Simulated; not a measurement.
# RbSiPb: what a guessed cell relaxes into

Where does this trial cell of RbSiPb go when cell and atoms are let free?

Method: DFT PBE, scalar-relativistic, plane waves, PAW.

## (1) The starting structure

The structure is hexagonal, space group P-6m2 (No. 187). The conventional cell has a = 4.743 Å, b = 4.743 Å, c = 4.729 Å, α = 90.00°, β = 90.00°, γ = 120.00°. Around Rb (site symmetry -6m2) lie 6 Si at 3.62 Å and 6 Pb at 3.62 Å. Si (site symmetry -6m2) has 3 Pb at 2.74 Å and 6 Rb at 3.62 Å in its first shell of neighbours. 

As a file:

```cif
data_structure
_symmetry_space_group_name_H-M 'P-6m2'
_symmetry_Int_Tables_number 187
_cell_length_a 4.7432
_cell_length_b 4.7432
_cell_length_c 4.7293
_cell_angle_alpha 90.000
_cell_angle_beta 90.000
_cell_angle_gamma 120.000
_cell_volume 92.14
loop_
_atom_site_label
_atom_site_type_symbol
_atom_site_symmetry_multiplicity
_atom_site_Wyckoff_symbol
_atom_site_fract_x
_atom_site_fract_y
_atom_site_fract_z
_atom_site_occupancy
Rb1 Rb 1 a 0.00000 0.00000 0.00000 1
Si1 Si 1 d 0.33333 0.66667 0.50000 1
Pb1 Pb 1 f 0.66667 0.33333 0.50000 1
```

Recipe of the guess: species swapped into a database cell of NdCuGe (P-6m2, No. 187), with Rb on the Nd sites, Si on the Cu sites and Pb on the Ge sites. Its size is a rough estimate.

## (2) Probe: one point on a coarse mesh

Input file input.yaml:

```yaml
crystal:
  lattice:
    - [4.74317912, 0.0, 0.0]
    - [-2.37158956, 4.10771361, 0.0]
    - [0.0, 0.0, 4.72929493]
  atoms:
    - { symbol: Rb, position: [0.0, 0.0, 0.0] }
    - { symbol: Si, position: [0.33333333, 0.66666667, 0.5] }
    - { symbol: Pb, position: [0.66666667, 0.33333333, 0.5] }
basis:
  ecutwfc: 420
kpoints:
  mp_grid: { grid: [6, 6, 4] }
hamiltonian:
  xc: pbe
scf:
  occupations: { method: gaussian, width: 0.1 }
  lower_state_search: "off"
output:
  forces: true
  stress: true
  eigenvalues: true
```

On the command line:

```sh
dft run input.yaml --threads 1 --pin off --max-ram 2560MiB --backend cpu --events-out ev --progress --plain --runs-dir out
```

What it wrote, shortened:

```text
Warning: RAYON_NUM_THREADS=1 ignored (pool sized by the plan → 1); use --threads N
[...]
Pseudopotentials: kind: paw
Pseudopotential: Rb, paw, valence charge 9, recommended cutoff 420 eV (normal), Rb.paw
Pseudopotential: Si, paw, valence charge 4, recommended cutoff 420 eV (normal), Si.paw
Pseudopotential: Pb, paw, valence charge 14, recommended cutoff 420 eV (normal), Pb.paw
Functional definition: PBE
[...]
Crystal: 3 atoms, lattice volume = 92.144 Å³
Basis set: ecut = 420 eV, 1797 PW (Γ), exchange–correlation on 64×64×64 points (8 copies of the dense FFT grid, shifted against one another)
Bands: 18, of which v1, the nominal top of the filled ones, is band 14 counted from 1 (13 counted from 0)
Symmetry: 12 space group operations
[...]
Free energy (F): -15808.612635 eV
[...]
E sigma→0 (E₀):  -15808.610977 eV
Entropy (-TS):   -0.003315 eV (-1.105 meV/atom)
Fermi energy:    7.205154 eV
[...]
--- Forces (eV/Å), atoms counted from 1 ---
  atom   1  Rb    -0.00000000    -0.00000000     0.00000000
  atom   2  Si     0.00000000     0.00000000     0.00000000
  atom   3  Pb     0.00000000    -0.00000000     0.00000000
[...]
--- Stress (GPa, compression-positive) ---
        3.419420       0.000000       0.000000
        0.000000       3.419420       0.000000
        0.000000       0.000000       6.450732
  P = ⅓ Tr σ = 4.4299 GPa (44.299 kbar)
--- Band table (eV; the first three rows and the last of 21) ---
  k-point 0: bands = ["-19.8120", "-9.6497", "-9.6497", "-9.6355", "-9.5748", "-9.5748", "-4.0460", "-3.9265", "-3.9265", "-3.1702", "4.0039", "5.7363", "5.7363", "6.2946", "9.0698", "9.7224", "9.7224", "11.5767"]
[...]
```

It took 2.7 s on 1 thread of AMD EPYC 7R13 (Zen 3), shared host; peak memory 0.4 GiB.

Read-out: pressure 4.4 GPa, largest force 0.00 eV/Å, gap on this mesh none (metal). A cheap, loose relaxation comes first.

[end of part 1 of 3]
